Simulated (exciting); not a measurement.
# InPt (R-3m) in exciting: single point with RPBE

Aim: the single point of InPt with RPBE.

All numbers are computed with exciting sodium; they aren't measurements. Logs are shortened: lines on timing, memory, paths and dates and some standing lists are left out, and cuts for length are marked.

## 1. Starting point

The structure is trigonal, space group R-3m (No. 166). The conventional cell has a = 3.165 Å, b = 3.165 Å, c = 12.986 Å, α = 90.00°, β = 90.00°, γ = 120.00°. Pt (site symmetry -3m) is surrounded by 6 In at 2.83 Å and 6 Pt at 3.16 Å. In (site symmetry -3m) is surrounded by 6 Pt at 2.83 Å and 6 In at 3.16 Å.

The cell comes from a database or a generator and needn't be the stable form of this composition.

## 2. Single point, RPBE

Input file input.xml:

```xml
<input>
  <title>InPt</title>
  <structure speciespath="./" tshift="false">
    <crystal scale="1">
      <basevect>2.990383994049 1.726499003880 8.179933606955</basevect>
      <basevect>-2.990383994049 1.726499003880 8.179933606955</basevect>
      <basevect>0.000000000000 -3.452998007949 8.179933606955</basevect>
    </crystal>
    <species speciesfile="Pt.xml" rmt="2.3">
      <atom coord="0.000000000000 0.000000000000 0.000000000000"/>
    </species>
    <species speciesfile="In.xml" rmt="2.3">
      <atom coord="0.500000000000 0.500000000000 0.500000000000"/>
    </species>
  </structure>
  <groundstate do="fromscratch" ngridk="10 10 10" rgkmax="9" gmaxvr="14" lmaxapw="10" lmaxmat="10" lmaxvr="8" stype="Gaussian" swidth="0.00367493" nempty="14" ValenceRelativity="iora*" epsengy="1e-05" epspot="1e-05" maxscl="60" tforce="true" outputlevel="normal">
    <libxc exchange="XC_GGA_X_RPBE" correlation="XC_GGA_C_PBE"/>
  </groundstate>
</input>
```

Potentials or basis: all-electron LAPW+lo, shipped species files, valence relativity iora*.

Started as:

```console
$ OMP_NUM_THREADS=1 exciting_smp
```

INFO.OUT:

```text
================================================================================
EXCITING SODIUM started
[... 10 lines left out ...]

 Lattice vectors (cartesian) :
      2.9903839940      1.7264990039      8.1799336070
     -2.9903839940      1.7264990039      8.1799336070
      0.0000000000     -3.4529980079      8.1799336070

 Reciprocal lattice vectors (cartesian) :
      1.0505649642      0.6065439649      0.2560405992
     -1.0505649642      0.6065439649      0.2560405992
      0.0000000000     -1.2130879297      0.2560405992

 Unit cell volume                           :     253.3928292866
 Brillouin zone volume                      :       0.9789156786

 Species :    1 (Pt)
     parameters loaded from                 :    Pt.xml
     name                                   :    platinum
     nuclear charge                         :     -78.00000000
     electronic charge                      :      78.00000000
     atomic mass                            :  355605.43990000
     muffin-tin radius                      :       2.30000000
     # of radial points in muffin-tin       :     450

     atomic positions (lattice) :
       1 :   0.00000000  0.00000000  0.00000000

 Species :    2 (In)
     parameters loaded from                 :    In.xml
     name                                   :    indium
     nuclear charge                         :     -49.00000000
     electronic charge                      :      49.00000000
     atomic mass                            :  209300.41010000
     muffin-tin radius                      :       2.30000000
     # of radial points in muffin-tin       :     400

     atomic positions (lattice) :
       1 :   0.50000000  0.50000000  0.50000000

 Total number of atoms per unit cell        :       2

 Spin treatment                             :    spin-unpolarised

 Number of Bravais lattice symmetries       :      12
 Number of crystal symmetries               :      12

 k-point grid                               :      10   10   10
 Total number of k-points                   :     116
 k-point set is reduced with crystal symmetries

 R^MT_min * |G+k|_max (rgkmax)              :       9.00000000
 Species with R^MT_min                      :       1 (Pt)
 Maximum |G+k| for APW functions            :       3.91304348
 Maximum |G| for potential and density      :      14.00000000

 G-vector grid sizes                        :      40    40    40
 Total number of G-vectors                  :   11785

 Maximum angular momentum used for
     APW functions                          :      10
     computing H and O matrix elements      :      10
     potential and density                  :       8
     inner part of muffin-tin               :       2

 Total nuclear charge                       :    -127.00000000
 Total electronic charge                    :     127.00000000
 Total core charge                          :      78.00000000
 Total valence charge                       :      49.00000000

 Number of empty states                     :      14
 Total number of valence states             :      39

 Maximum Hamiltonian size                   :     312
 Maximum number of plane-waves              :     269
 Total number of local-orbitals             :      43

 Exchange-correlation type                  :     100
     libxc; exchange: Hammer, Hansen, and Norskov; correlation: Perdew, Burke & Ernzerhof (see libxc for references)

 Smearing scheme                            :    Gaussian
 Smearing width                             :       0.00367493

 Using multisecant Broyden potential mixing
[... 16 lines left out ...]
+ SCF iteration number :    1                                                  +
++++++++++++++++++++++++++++++++++++++++++++++++++++++++++++++++++++++++++++++++
 Total energy                               :    -24313.06422261
 _______________________________________________________________
 Fermi energy                               :         0.39748453
 Kinetic energy                             :     27304.58804696
 Coulomb energy                             :    -51099.71508303
 Exchange energy                            :      -510.49028453
 Correlation energy                         :        -7.44690201

 DOS at Fermi energy (states/Ha/cell)       :        22.52895327

 Electron charges :
     core                                   :        78.00000000
     core leakage                           :         0.00292477
     valence                                :        49.00000000
     interstitial                           :         4.71935732
     charge in muffin-tin spheres :
                  atom     1    Pt          :        75.59221792
                  atom     2    In          :        46.68842476
     total charge in muffin-tins            :       122.28064268
     total charge                           :       127.00000000

++++++++++++++++++++++++++++++++++++++++++++++++++++++++++++++++++++++++++++++++
+ SCF iteration number :    2                                                  +
++++++++++++++++++++++++++++++++++++++++++++++++++++++++++++++++++++++++++++++++
 Total energy                               :    -24326.40465796
 _______________________________________________________________
 Fermi energy                               :         0.38546531
 Kinetic energy                             :     27295.65807027
 Coulomb energy                             :    -51103.88714054
 Exchange energy                            :      -510.72757072
 Correlation energy                         :        -7.44801698

 DOS at Fermi energy (states/Ha/cell)       :        30.38866262

 Electron charges :
     core                                   :        78.00000000
     core leakage                           :         0.00284474
     valence                                :        49.00000000
     interstitial                           :         4.57919396
     charge in muffin-tin spheres :
                  atom     1    Pt          :        75.76186935
                  atom     2    In          :        46.65893668
     total charge in muffin-tins            :       122.42080604
     total charge                           :       127.00000000
[... 441 lines left out ...]
++++++++++++++++++++++++++++++++++++++++++++++++++++++++++++++++++++++++++++++++
+ SCF iteration number :   18                                                  +
++++++++++++++++++++++++++++++++++++++++++++++++++++++++++++++++++++++++++++++++
 Total energy                               :    -24330.81344756
 _______________________________________________________________
 Fermi energy                               :         0.37019186
 Kinetic energy                             :     27291.65515781
 Coulomb energy                             :    -51104.23204227
 Exchange energy                            :      -510.78768505
 Correlation energy                         :        -7.44887805

 DOS at Fermi energy (states/Ha/cell)       :        26.48163568

 Electron charges :
     core                                   :        78.00000000
     core leakage                           :         0.00278538
     valence                                :        49.00000000
     interstitial                           :         4.55340772
     charge in muffin-tin spheres :
                  atom     1    Pt          :        75.75118671
                  atom     2    In          :        46.69540557
     total charge in muffin-tins            :       122.44659228
     total charge                           :       127.00000000

 RMS change in effective potential (target) :  0.885996E-08  ( 0.100000E-04)
 Absolute change in total energy   (target) :  0.450371E-05  ( 0.100000E-04)
 Charge distance                   (target) :  0.142349E-08  ( 0.100000E-04)
 Abs. change in max-nonIBS-force   (target) :   0.00000      ( 0.500000E-04)

++++++++++++++++++++++++++++++++++++++++++++++++++++++++++++++++++++++++++++++++
| Convergency criteria checked for the last 2 iterations                       +
| Convergence targets achieved. Performing final SCF iteration                 +
++++++++++++++++++++++++++++++++++++++++++++++++++++++++++++++++++++++++++++++++
 Total energy                               :    -24330.81344856
 _______________________________________________________________
 Fermi energy                               :         0.37019186
 Kinetic energy                             :     27291.65515808
 Coulomb energy                             :    -51104.23204352
 Exchange energy                            :      -510.78768508
 Correlation energy                         :        -7.44887805

 DOS at Fermi energy (states/Ha/cell)       :        26.48163310

 Electron charges :
     core                                   :        78.00000000
     core leakage                           :         0.00278538
     valence                                :        49.00000000
     interstitial                           :         4.55340774
     charge in muffin-tin spheres :
                  atom     1    Pt          :        75.75118667
                  atom     2    In          :        46.69540558
     total charge in muffin-tins            :       122.44659226
     total charge                           :       127.00000000

++++++++++++++++++++++++++++++++++++++++++++++++++++++++++++++++++++++++++++++++
+ Self-consistent loop stopped                                                 +
++++++++++++++++++++++++++++++++++++++++++++++++++++++++++++++++++++++++++++++++
 STATE.OUT is written

--------------------------------------------------------------------------------
- Writing atomic positions and forces                                          -
--------------------------------------------------------------------------------

 Atomic positions (lattice) :
 atom     1  Pt  :     0.00000000    0.00000000    0.00000000
 atom     2  In  :     0.50000000    0.50000000    0.50000000

 Total atomic forces including IBS (cartesian) :
 atom     1  Pt  :    -0.00000000   -0.00000000   -0.00000000
 atom     2  In  :     0.00000000    0.00000000    0.00000000

 Atomic force components including IBS (cartesian) :
 atom     1  Pt  :     0.00000000   -0.00000000   -0.00000000   HF force
                 :    -0.00000000    0.00000000   -0.00000000   core correction
                 :    -0.00000000    0.00000000    0.00000000   IBS correction
 atom     2  In  :    -0.00000000    0.00000000    0.00000000   HF force
                 :     0.00000000   -0.00000000    0.00000000   core correction
                 :     0.00000000   -0.00000000   -0.00000000   IBS correction

********************************************************************************
[... 7 lines left out ...]
| EXCITING SODIUM stopped                                                      =
================================================================================
```

It took 5.9 min on 1 thread of Intel Xeon Platinum 8175M at 2.50GHz (Skylake/Cascade Lake), shared host; peak memory 0.14 GiB.

Results:

```
Free energy                                       : -662075.1673 eV
Band gap on the k mesh                            : none (metal or under the smearing width)
All electrons inside the program's atomic spheres : Pt 75.75; In 46.70 (radii Pt 2.3, In 2.3 bohr)
Density of states at the Fermi level              : 0.97 states/eV per cell
```

Levels at points of the mesh, in eV from the Fermi level:
| k point | band 21 | band 22 | band 23 | band 24 | band 25 | band 26 | band 27 | band 28 | band 29 | band 30 |
| --- | --- | --- | --- | --- | --- | --- | --- | --- | --- | --- |
| (0.00, 0.00, 0.00) | -2.85 | -2.85 | -2.03 | -2.03 | -1.24 | 3.02 | 10.44 | 10.44 | 11.27 | 12.70 |
| (0.50, 0.00, 0.00) | -4.12 | -3.73 | -2.85 | -0.98 | 0.38 | 3.35 | 4.68 | 8.37 | 8.95 | 9.84 |
| (0.50, 0.50, 0.00) | -3.26 | -2.70 | -2.29 | -0.96 | -0.46 | 0.85 | 3.50 | 5.21 | 9.93 | 11.18 |
| (0.50, 0.50, 0.50) | -3.59 | -3.01 | -3.01 | -2.20 | -2.20 | 10.91 | 11.62 | 12.31 | 12.31 | 12.72 |

Caveat: the log's total energy holds no entropy term; the free energy is that total less TS from the occupations.
